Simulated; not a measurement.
# Li: stress in a strained cell

Aim: deform Li (equal xx and yy strain of +1 %) and compute stress, forces and field gradients with LAPW, PAW and all-electron datasets made for the crystal.

Computed with an electronic-structure code (DFT PBEsol, scalar-relativistic, unless a step's input says otherwise).

### Step 1. The structure to begin with

It takes space group Fm-3m (No. 225, cubic). The conventional cell has a = 4.404 Å, b = 4.404 Å, c = 4.404 Å, α = 90.00°, β = 90.00°, γ = 90.00°. Li (site symmetry m-3m) is surrounded by 12 Li at 3.11 Å.

As a file:

```
CELL_PARAMETERS angstrom
0.00000 2.20200 2.20200
2.20200 0.00000 2.20200
2.20200 2.20200 0.00000
ATOMIC_POSITIONS crystal
Li 0.00000 0.00000 0.00000
```

### Step 2. After the deformation

Space group Fm-3m before, I4/mmm after.

### Step 3. Full-potential LAPW

File input.yaml:

```yaml
crystal:
  lattice:
    - [0.0, 2.22402, 2.202]
    - [2.22402, 0.0, 2.202]
    - [2.22402, 2.22402, 0.0]
  atoms:
    - { symbol: Li, position: [0.0, 0.0, 0.0] }
kpoints:
  mp_grid: { grid: [13, 13, 13] }
  band_path:
    path:
      - [0.0, 0.0, 0.0]
      - [0.0, 0.5, 0.5]
      - [0.25, 0.75, 0.5]
      - [0.0, 0.5, 0.0]
      - [0.0, 0.0, 0.0]
      - [0.5, 0.5, 0.0]
      - [0.3775125, 0.6224875, 0.0]
      - [-0.3775125, 0.3775125, 0.0]
      - [0.0, 0.0, 0.0]
    npoints: 5
scf:
  occupations: { method: fermi_dirac, width: 0.08 }
hamiltonian:
  xc: pbesol
  pseudopotentials: { kind: all_electron, lapw: { basis_error: 0.00025 } }
output:
  forces: true
  stress: true
  eigenvalues: true
```

Run with:

```sh
$ dft run input.yaml --threads 1 --pin off --max-ram 3072MiB --backend cpu --events-out ev --progress --plain --runs-dir out
```

Output, shortened:

```text
LAPW: plane waves up to 4.608 Å⁻¹, error target 2.5e-4 eV per atom; small_component_spin mean_spin; Li in spheres of 1.565 Å, 3 of its electrons in bands, Dirac shells []
[...]
Pseudopotentials: kind: all_electron
Pseudopotential: Li, LAPW, valence charge 3, Koelling and Harmon's equation, gaussian nucleus
Functional definition: PBEsol
[...]
Crystal: 1 atoms, lattice volume = 21.783 Å³
Basis set: ecut = 80.89741651336305 eV, 27 PW (Γ), exchange–correlation at level 2
Bands: 6, of which v1, the nominal top of the filled ones, is band 2 counted from 1 (1 counted from 0)
Symmetry: 16 space group operations
Space group: I4/mmm (ITA 139), of the structure as read, at distance tolerance 2.8e-5 Å
k-points: 196 of 2197
[...]
SCF iter   1: F=—  HF=-203.000458 eV  |F-HF|=—  |Δ(HF+E_count)|=         —  Δρ=1.51e-3  dr2=5.34e-4  ethr=1.79e-5  ⟨swp⟩=4.1  Hψ=10468  notcnv=0
[...]
SCF iter   4: F=-202.999399 eV  HF=-202.999399 eV  |F-HF|=6.72e-10  |Δ(HF+E_count)|=   1.19e-7  Δρ=6.02e-7  dr2=6.06e-11  ethr=8.73e-9  ⟨swp⟩=2.0  Hψ=3269  notcnv=0
[...]
NSCF: frozen V_eff on 41 k-points
SCF converged after 4 iterations
Free energy (F): -202.999399 eV
[...]
E sigma→0 (E₀):  -202.993146 eV
Entropy (-TS):   -0.012507 eV (-12.507 meV/atom)
Fermi energy:    0.712421 eV
[...]
--- Forces (eV/Å), atoms counted from 1 ---
  atom   1  Li     0.00000000    -0.00000000    -0.00000000
[...]
--- Stress (GPa, compression-positive) ---
       -0.892341      -0.000000       0.000000
       -0.000000      -0.892341       0.000000
        0.000000       0.000000      -0.886702
  P = ⅓ Tr σ = -0.8905 GPa (-8.905 kbar)
--- Band table (eV; the first three rows and the last of 196) ---
  k-point 0: bands = ["-45.3877", "-2.7750", "14.3894", "14.4013", "14.4013", "18.0808"]
[...]
```

It took 1.8 s on 1 thread of Intel Xeon 6975P-C (Granite Rapids), shared host; peak memory 0.23 GiB.

This run gives: pressure -0.89 GPa; no gap.

### Step 4. PAW on the default files

File input.yaml:

```yaml
crystal:
  lattice:
    - [0.0, 2.22402, 2.202]
    - [2.22402, 0.0, 2.202]
    - [2.22402, 2.22402, 0.0]
  atoms:
    - { symbol: Li, position: [0.0, 0.0, 0.0] }
kpoints:
  mp_grid: { grid: [13, 13, 13] }
scf:
  occupations: { method: fermi_dirac, width: 0.08 }
hamiltonian:
  xc: pbesol
  pseudopotentials: { kind: paw }
output:
  forces: true
  stress: true
  eigenvalues: true
  efg: { contact_densities: true }
```

Run with:

```sh
$ dft run input.yaml --threads 1 --pin off --max-ram 3072MiB --backend cpu --events-out ev --progress --plain --runs-dir out
```

Output, shortened:

```text
[...]
Pseudopotentials: kind: paw
Pseudopotential: Li, paw, valence charge 3, recommended cutoff 420 eV (normal)
[... 1 set-up line as earlier in the session ...]
[...]
Crystal: 1 atoms, lattice volume = 21.783 Å³
Basis set: ecut = 420 eV, 411 PW (Γ), exchange–correlation on 48×48×48 points (8 copies of the dense FFT grid, shifted against one another)
Bands: 6, of which v1, the nominal top of the filled ones, is band 2 counted from 1 (1 counted from 0)
[... 2 set-up lines as earlier in the session ...]
k-points: 196 of 2197
[...]
SCF iter   1: F=—  HF=-202.998438 eV  |F-HF|=—  |Δ(HF+E_count)|=         —  Δρ=1.38e-3  dr2=1.31e-4  ethr=1.77e-3  ⟨swp⟩=4.1  Hψ=9008  notcnv=0
[...]
SCF iter   6: F=-202.997876 eV  HF=-202.997876 eV  |F-HF|=2.84e-14  |Δ(HF+E_count)|=  1.99e-13  Δρ=1.37e-9  dr2=1.65e-16  ethr=1.00e-12  ⟨swp⟩=1.1  Hψ=3003  notcnv=0
[...]
SCF converged after 6 iterations
Free energy (F): -202.997876 eV
[...]
E sigma→0 (E₀):  -202.991622 eV
Entropy (-TS):   -0.012508 eV (-12.508 meV/atom)
Fermi energy:    0.819030 eV
[...]
--- Forces (eV/Å), atoms counted from 1 ---
  atom   1  Li     0.00000000     0.00000000    -0.00000000
[...]
--- Stress (GPa, compression-positive) ---
       -0.892032      -0.000000       0.000000
       -0.000000      -0.892032       0.000000
        0.000000       0.000000      -0.886386
  P = ⅓ Tr σ = -0.8902 GPa (-8.902 kbar)
--- PAW observables at the nuclei: V_zz in 10²¹ V/m², potentials from the cell's mean, atoms counted from 1 ---
  atom   1  Li V_zz =    +0.000228   η = 0.0000   by run symmetry: allowed
            electrostatic potential = -160.530882 V   contact ρ = 93.237450 e/Å³
--- Band table (eV; the first three rows and the last of 196) ---
  k-point 0: bands = ["-45.2620", "-2.6696", "14.4940", "14.5058", "14.5058", "18.1749"]
[...]
```

It took 0.96 s on 1 thread of Intel Xeon 6975P-C (Granite Rapids), shared host; peak memory 0.32 GiB.

In short: pressure -0.89 GPa; no gap.

### Step 5. All-electron PAW on datasets made for the crystal

Changes to input.yaml since step 4:

```diff
@@ -13,3 +13,3 @@
   xc: pbesol
-  pseudopotentials: { kind: paw }
+  pseudopotentials: { kind: all_electron, datasets: crystal }
 output:
```

Run with:

```sh
$ dft run input.yaml --threads 1 --pin off --max-ram 3072MiB --backend cpu --events-out ev --progress --plain --runs-dir out
```

Output, shortened:

```text
[...]
[... 1 set-up line as earlier in the session ...]
Pseudopotential: Li, paw, valence charge 1, recommended cutoff 100 eV (normal), Koelling and Harmon's equation, gaussian nucleus
[... 1 set-up line as earlier in the session ...]
[...]
Crystal: 1 atoms, lattice volume = 21.783 Å³
Basis set: ecut = 100 eV, 59 PW (Γ), exchange–correlation on 24×24×24 points (8 copies of the dense FFT grid, shifted against one another)
Bands: 5, of which v1, the nominal top of the filled ones, is band 1 counted from 1 (0 counted from 0)
[... 2 set-up lines as earlier in the session ...]
k-points: 196 of 2197
[...]
SCF iter   1: F=—  HF=-202.981462 eV  |F-HF|=—  |Δ(HF+E_count)|=         —  Δρ=2.70e-3  dr2=2.04e-3  ethr=2.00e-4  ⟨swp⟩=2.9  Hψ=6305  notcnv=0
[...]
Past the cutoffs: a stress includes 0.0001 GPa for waves and charges beyond them, in addition to the slope of what the spheres take
In the spheres:  the bands' charges fall short by 2.5e-6 e at most (sound up to 1e-3)
Fermi energy:    0.712391 eV
[...]
  The terms above E_closure are by the made datasets' own strengths, without shells solved beside the bands.
--- Forces (eV/Å), atoms counted from 1 ---
  atom   1  Li     0.00000000    -0.00000000     0.00000000
[...]
--- Stress (GPa, compression-positive) ---
       -0.893230      -0.000000       0.000000
       -0.000000      -0.893230       0.000000
        0.000000       0.000000      -0.887562
  P = ⅓ Tr σ = -0.8913 GPa (-8.913 kbar)
--- PAW observables at the nuclei: V_zz in 10²¹ V/m², potentials from the cell's mean, atoms counted from 1 ---
  atom   1  Li V_zz =    +0.000679   η = 0.0000   by run symmetry: allowed
            electrostatic potential = -160.307213 V   contact ρ = 93.243008 e/Å³
--- Band table (eV; the first three rows and the last of 196) ---
  k-point 0: bands = ["-2.7750", "14.3890", "14.4008"]
[...]
```

It took 1.3 s on 1 thread of Intel Xeon 6975P-C (Granite Rapids), shared host; peak memory 0.28 GiB.

In short: pressure -0.89 GPa; no gap.

### Step 6. Stress and forces compared

Stress (GPa, compression positive):

```tsv
method	xx	yy	zz	yz	xz	xy
LAPW	-0.89	-0.89	-0.89	0.00	0.00	0.00
PAW	-0.89	-0.89	-0.89	0.00	0.00	0.00
crystal datasets	-0.89	-0.89	-0.89	0.00	0.00	0.00
```

| method | pressure (GPa) | SCF cycles, all passes |
| --- | --- | --- |
| LAPW | -0.89 | 4 |
| PAW | -0.89 | 6 |
| crystal datasets | -0.89 | 5 |

### Step 7. What came out

| quantity | value |
| --- | --- |
| pressure | LAPW -0.89, PAW -0.89, crystal datasets -0.89 GPa |
| largest shear or deviatoric stress (LAPW) | 0.00 GPa |

What this shows: No run of the undeformed cell stands beside it, so the pressure holds what the given cell had before the change. PAW: stress within 0.01 GPa of LAPW. Crystal datasets: stress within 0.01 GPa of LAPW.
